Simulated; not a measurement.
# The series with 44 electrons, Ru to Hs⁶⁴⁺

Aim: how levels and radii change as the nucleus grows at a fixed number of electrons, each ion in its NIST ground configuration.

Method: scalar-relativistic Kohn-Sham, r2SCAN, spin-polarised, spherical densities, finite nucleus; open shells are filled with parallel spins first. Code: a radial shooting solver on a logarithmic mesh, Libxc functionals.

**1. The system**

| Property | Result |
| --- | --- |
| electrons | 44 |
| ions | Ru, Te⁸⁺, Nd¹⁶⁺, Er²⁴⁺, Os³²⁺, Po⁴⁰⁺, U⁴⁸⁺, Fm⁵⁶⁺, Hs⁶⁴⁺ |
| configuration | NIST ground configuration of each |

In the logs a row gives level, spin channel, occupation and eigenvalue; Etot, Ekin, Encl (electron-nucleus), Eh (Hartree) and Exc are energies, all in hartree; err is the last residual, it the number of iterations.

**2. Ru, [Kr] 4d7 5s1**

Input:

```text
Z 44
configuration [Kr] 4d7 5s1
relativity scalar-relativistic
functional r2scan,r2scan
spin polarised
nucleus finite rms 4.4809 fm
c 137.035999084
```

Output:

```text
1s      1   1.0000        -807.85496679
2s      1   1.0000        -116.62836452
2p      1   3.0000        -104.35224315
3s      1   1.0000         -20.73497737
3p      1   3.0000         -16.66579503
3d      1   5.0000         -10.13907810
4s      1   1.0000          -2.91665050
4p      1   3.0000          -1.79113884
4d      1   5.0000          -0.23086361
5s      1   1.0000          -0.18480860
1s      2   1.0000        -807.85491730
2s      2   1.0000        -116.60761096
2p      2   3.0000        -104.33700204
3s      2   1.0000         -20.72880690
3p      2   3.0000         -16.65743972
3d      2   5.0000         -10.12253517
4s      2   1.0000          -2.82852108
4p      2   3.0000          -1.69524953
4d      2   2.0000          -0.12705673
5s      2   0.0000          -0.10130110
Etot -4531.393704495376
Ekin 4685.947001095508
Encl -10931.253481542622
Eh 1847.8551051591633
Exc -133.94232920742527
err 7.036392688696081e-07
it 13
```

4d down is the highest filled level (-3.457 eV).

Radial moments (bohr):

| level | occupation | energy (eV) | <r> | outermost maximum (interpolated) | 90 % within | nodes |
| --- | --- | --- | --- | --- | --- | --- |
| 4s up | 1 | -79.366 | 1.025 | 0.918 | 1.49 | 3 |
| 4s down | 1 | -76.968 | 1.020 | 0.914 | 1.48 | 3 |
| 4p up | 3 | -48.739 | 1.135 | 0.986 | 1.68 | 2 |
| 4p down | 3 | -46.130 | 1.128 | 0.982 | 1.67 | 2 |
| 4d up | 5 | -6.282 | 1.679 | 1.21 | 2.75 | 1 |
| 5s up | 1 | -5.029 | 3.248 | 2.70 | 4.87 | 4 |
| 4d down | 2 | -3.457 | 1.729 | 1.21 | 2.88 | 1 |
| 5s down | 0 | -2.757 | 3.651 | 2.87 | 5.64 | 4 |

Radial density 4πr²ρ:

| r (bohr) | 4πr²ρ (e/bohr) |
| --- | --- |
| 0.00132 | 1.619 |
| 0.00207 | 3.541 |
| 0.00321 | 7.366 |
| 0.00499 | 14.49 |
| 0.00781 | 26.43 |
| 0.0121 | 41.72 |
| 0.0188 | 54.07 |
| 0.0295 | 54.14 |
| 0.0458 | 47.62 |
| 0.0710 | 58.10 |
| 0.111 | 69.33 |
| 0.173 | 48.63 |
| 0.268 | 51.11 |
| 0.420 | 43.12 |
| 0.652 | 14.69 |
| 1.01 | 14.10 |
| 1.58 | 6.861 |
| 2.46 | 1.933 |
| 3.82 | 0.4829 |
| 5.98 | 0.04859 |

**3. Te⁸⁺, [Kr] 4d8**

Input:

```text
Z 52
configuration [Kr] 4d8
relativity scalar-relativistic
functional r2scan,r2scan
spin polarised
nucleus finite rms 4.7423 fm
c 137.035999084
```

Output:

```text
1s      1   1.0000       -1169.11909365
2s      1   1.0000        -183.89789665
2p      1   3.0000        -165.45441073
3s      1   1.0000         -40.54065239
3p      1   3.0000         -34.50700799
3d      1   5.0000         -25.41241336
4s      1   1.0000         -10.67422765
4p      1   3.0000          -8.75616005
4d      1   5.0000          -5.90166095
1s      2   1.0000       -1169.11919823
2s      2   1.0000        -183.85930664
2p      2   3.0000        -165.42551540
3s      2   1.0000         -40.53241713
3p      2   3.0000         -34.49441466
3d      2   5.0000         -25.38430467
4s      2   1.0000         -10.56485049
4p      2   3.0000          -8.64631591
4d      2   3.0000          -5.79436820
Etot -6777.111024815496
Ekin 7101.65377454033
Encl -16190.126020262504
Eh 2483.3834649999435
Exc -172.0222440932675
err 9.959548241339427e-07
it 12
```

4d down is the highest filled level (-157.67 eV).

**4. Nd¹⁶⁺, [Kr] 4d8**

Input:

```text
Z 60
configuration [Kr] 4d8
relativity scalar-relativistic
functional r2scan,r2scan
spin polarised
nucleus finite rms 4.9123 fm
c 137.035999084
```

Output:

```text
1s      1   1.0000       -1610.61212705
2s      1   1.0000        -272.32408488
2p      1   3.0000        -244.71821625
3s      1   1.0000         -69.54857002
3p      1   3.0000         -60.79688720
3d      1   5.0000         -48.69797021
4s      1   1.0000         -23.63610993
4p      1   3.0000         -20.63682871
4d      1   5.0000         -16.33638521
1s      2   1.0000       -1610.61206557
2s      2   1.0000        -272.25955535
2p      2   3.0000        -244.66905977
3s      2   1.0000         -69.53567756
3p      2   3.0000         -60.77710833
3d      2   5.0000         -48.65263162
4s      2   1.0000         -23.48357190
4p      2   3.0000         -20.48564306
4d      2   3.0000         -16.18702820
Etot -9538.05556692362
Ekin 10156.86244904844
Encl -22580.286053492502
Eh 3095.4544427096653
Exc -210.08640518922442
err 4.403078537524114e-06
it 11
```

4d down is the highest filled level (-440.47 eV).

**5. Er²⁴⁺, [Kr] 4d8**

Input:

```text
Z 68
configuration [Kr] 4d8
relativity scalar-relativistic
functional r2scan,r2scan
spin polarised
nucleus finite rms 5.2516 fm
c 137.035999084
```

Output:

```text
1s      1   1.0000       -2138.59745435
2s      1   1.0000        -383.28262566
2p      1   3.0000        -342.05946904
3s      1   1.0000        -107.66239176
3p      1   3.0000         -95.06240667
3d      1   5.0000         -79.36621852
4s      1   1.0000         -41.38789437
4p      1   3.0000         -36.92223721
4d      1   5.0000         -30.99345798
1s      2   1.0000       -2138.59728907
2s      2   1.0000        -383.19296671
2p      2   3.0000        -341.98992807
3s      2   1.0000        -107.64478036
3p      2   3.0000         -95.03587564
3d      2   5.0000         -79.30445246
4s      2   1.0000         -41.19526427
4p      2   3.0000         -36.73215380
4d      2   3.0000         -30.80339856
Etot -12839.467391813396
Ekin 13940.707767788173
Encl -30243.208874081254
Eh 3712.1659582892016
Exc -249.1322438095155
err 2.8124668667717733e-06
it 12
```

Highest occupied level: 4d down at -838.20 eV.

**6. Os³²⁺, [Kr] 4d8**

Input:

```text
Z 76
configuration [Kr] 4d8
relativity scalar-relativistic
functional r2scan,r2scan
spin polarised
nucleus finite rms 5.4126 fm
c 137.035999084
```

Output:

```text
1s      1   1.0000       -2762.16844238
2s      1   1.0000        -519.41749903
2p      1   3.0000        -458.02301114
3s      1   1.0000        -155.56608236
3p      1   3.0000        -137.43811221
3d      1   5.0000        -117.35139997
4s      1   1.0000         -64.14638058
4p      1   3.0000         -57.63756330
4d      1   5.0000         -49.81039183
1s      2   1.0000       -2762.16820990
2s      2   1.0000        -519.30395019
2p      2   3.0000        -457.93307233
3s      2   1.0000        -155.54366935
3p      2   3.0000        -137.40511251
3d      2   5.0000        -117.27373365
4s      2   1.0000         -63.91407360
4p      2   3.0000         -57.40923060
4d      2   3.0000         -49.57994512
Etot -16716.490512176915
Ekin 18582.079075663274
Encl -39349.43674898424
Eh 4340.480900340488
Exc -289.6137391964377
err 5.340284447276041e-06
it 11
```

4d down is the highest filled level (-1349.1 eV).

**7. Po⁴⁰⁺, [Kr] 4d8**

Input:

```text
Z 84
configuration [Kr] 4d8
relativity scalar-relativistic
functional r2scan,r2scan
spin polarised
nucleus finite rms 5.5628 fm
c 137.035999084
```

Output:

```text
1s      1   1.0000       -3493.61431988
2s      1   1.0000        -684.47154903
2p      1   3.0000        -593.33490247
3s      1   1.0000        -214.31671134
3p      1   3.0000        -188.18504444
3d      1   5.0000        -162.66969230
4s      1   1.0000         -92.29770709
4p      1   3.0000         -82.88732972
4d      1   5.0000         -72.79075665
1s      2   1.0000       -3493.61404939
2s      2   1.0000        -684.33577000
2p      2   3.0000        -593.22458446
3s      2   1.0000        -214.28930848
3p      2   3.0000        -188.14585393
3d      2   5.0000        -162.57656852
4s      2   1.0000         -92.02504648
4p      2   3.0000         -82.62061042
4d      2   3.0000         -72.51985176
Etot -21215.61589678734
Ekin 24266.99132843912
Encl -50135.9773903794
Eh 4985.367325506013
Exc -331.9971603530748
err 7.622855445762582e-06
it 10
```

The top filled level is 4d down, -1973.4 eV.

**8. U⁴⁸⁺, [Kr] 4d8**

Input:

```text
Z 92
configuration [Kr] 4d8
relativity scalar-relativistic
functional r2scan,r2scan
spin polarised
nucleus finite rms 5.8571 fm
c 137.035999084
```

Output:

```text
1s      1   1.0000       -4349.59110287
2s      1   1.0000        -883.69808981
2p      1   3.0000        -748.86946785
3s      1   1.0000        -285.41738280
3p      1   3.0000        -247.64752695
3d      1   5.0000        -215.37217333
4s      1   1.0000        -126.39947192
4p      1   3.0000        -112.82065709
4d      1   5.0000         -99.96550694
1s      2   1.0000       -4349.59081945
2s      2   1.0000        -883.54228454
2p      2   3.0000        -748.73881785
3s      2   1.0000        -285.38442061
3p      2   3.0000        -247.60248404
3d      2   5.0000        -215.26405049
4s      2   1.0000        -126.08539389
4p      2   3.0000        -112.51492390
4d      2   3.0000         -99.65381463
Etot -26398.402922202415
Ekin 31269.24721764644
Encl -62942.47593999046
Eh 5651.68885632825
Exc -376.8630561866488
err 5.651569676995548e-06
it 10
```

The top filled level is 4d down, -2711.7 eV.

**9. Fm⁵⁶⁺, [Kr] 4d8**

Input:

```text
Z 100
configuration [Kr] 4d8
relativity scalar-relativistic
functional r2scan,r2scan
spin polarised
nucleus finite rms 5.8852 fm
c 137.035999084
```

Output:

```text
1s      1   1.0000       -5354.53067470
2s      1   1.0000       -1124.85678995
2p      1   3.0000        -925.63996254
3s      1   1.0000        -371.06387222
3p      1   3.0000        -316.24316175
3d      1   5.0000        -275.52839752
4s      1   1.0000        -167.25736259
4p      1   3.0000        -147.62339555
4d      1   5.0000        -131.38128597
1s      2   1.0000       -5354.53040005
2s      2   1.0000       -1124.68396713
2p      2   3.0000        -925.48908519
3s      2   1.0000        -371.02394294
3p      2   3.0000        -316.19272729
3d      2   5.0000        -275.40582892
4s      2   1.0000        -166.90103641
4p      2   3.0000        -147.27760446
4d      2   3.0000        -131.02819892
Etot -32351.458954228663
Ekin 40029.17945533011
Encl -78300.79060951833
Eh 6345.198720678365
Exc -425.04652071881
err 8.923392367270724e-06
it 9
```

Highest occupied level: 4d down at -3565.5 eV.

**10. Hs⁶⁴⁺, [Kr] 4d8**

Input:

```text
Z 108
configuration [Kr] 4d8
relativity scalar-relativistic
functional r2scan,r2scan
spin polarised
nucleus finite rms 5.9666 fm
c 137.035999084
```

Output:

```text
1s      1   1.0000       -6542.55761651
2s      1   1.0000       -1419.29772855
2p      1   3.0000       -1124.81379031
3s      1   1.0000        -474.42593488
3p      1   3.0000        -394.46761626
3d      1   5.0000        -343.22189190
4s      1   1.0000        -216.01818771
4p      1   3.0000        -187.51872574
4d      1   5.0000        -167.09662341
1s      2   1.0000       -6542.55736355
2s      2   1.0000       -1419.11199721
2p      2   3.0000       -1124.64291603
3s      2   1.0000        -474.37610610
3p      2   3.0000        -394.41243567
3d      2   5.0000        -343.08559982
4s      2   1.0000        -215.61997154
4p      2   3.0000        -187.13136808
4d      2   3.0000        -166.70115700
Etot -39193.71476688041
Ekin 51243.10585695917
Encl -97032.12476762265
Eh 7073.067273085757
Exc -477.76312930268625
err 4.453954491437299e-06
it 10
```

The top filled level is 4d down, -4536.2 eV.

**11. Results**

| ion | E (hartree) | ε(4s down) (eV) | ε(4p up) (eV) | ε(4p down) (eV) | ε(4d up) (eV) | ε(4d down) (eV) | <r>(4d down) (bohr) |
| --- | --- | --- | --- | --- | --- | --- | --- |
| Ru | -4531.39370 | -76.968 | -48.739 | -46.130 | -6.282 | -3.457 | 1.729 |
| Te⁸⁺ | -6777.11102 | -287.48 | -238.27 | -235.28 | -160.59 | -157.67 | 0.9007 |
| Nd¹⁶⁺ | -9538.0556 | -639.02 | -561.56 | -557.44 | -444.54 | -440.47 | 0.6474 |
| Er²⁴⁺ | -12839.4674 | -1121.0 | -1004.7 | -999.53 | -843.37 | -838.20 | 0.5108 |
| Os³²⁺ | -16716.4905 | -1739.2 | -1568.4 | -1562.2 | -1355.4 | -1349.1 | 0.4230 |
| Po⁴⁰⁺ | -21215.6159 | -2504.1 | -2255.5 | -2248.2 | -1980.7 | -1973.4 | 0.3612 |
| U⁴⁸⁺ | -26398.4029 | -3431.0 | -3070.0 | -3061.7 | -2720.2 | -2711.7 | 0.3151 |
| Fm⁵⁶⁺ | -32351.4590 | -4541.6 | -4017.0 | -4007.6 | -3575.1 | -3565.5 | 0.2792 |
| Hs⁶⁴⁺ | -39193.7148 | -5867.3 | -5102.6 | -5092.1 | -4546.9 | -4536.2 | 0.2505 |

What this shows: Between Ru and Hs⁶⁴⁺, 4d down binds 1312 times more strongly and its mean radius falls by a factor 6.90. The order of these tabulated levels, which need not hold every outer shell, does not change along the series.

Time and hardware: 9 timed runs behind this needed 0.14 to 0.19 s of wall time each (median 0.15 s), on one thread (processor not recorded).
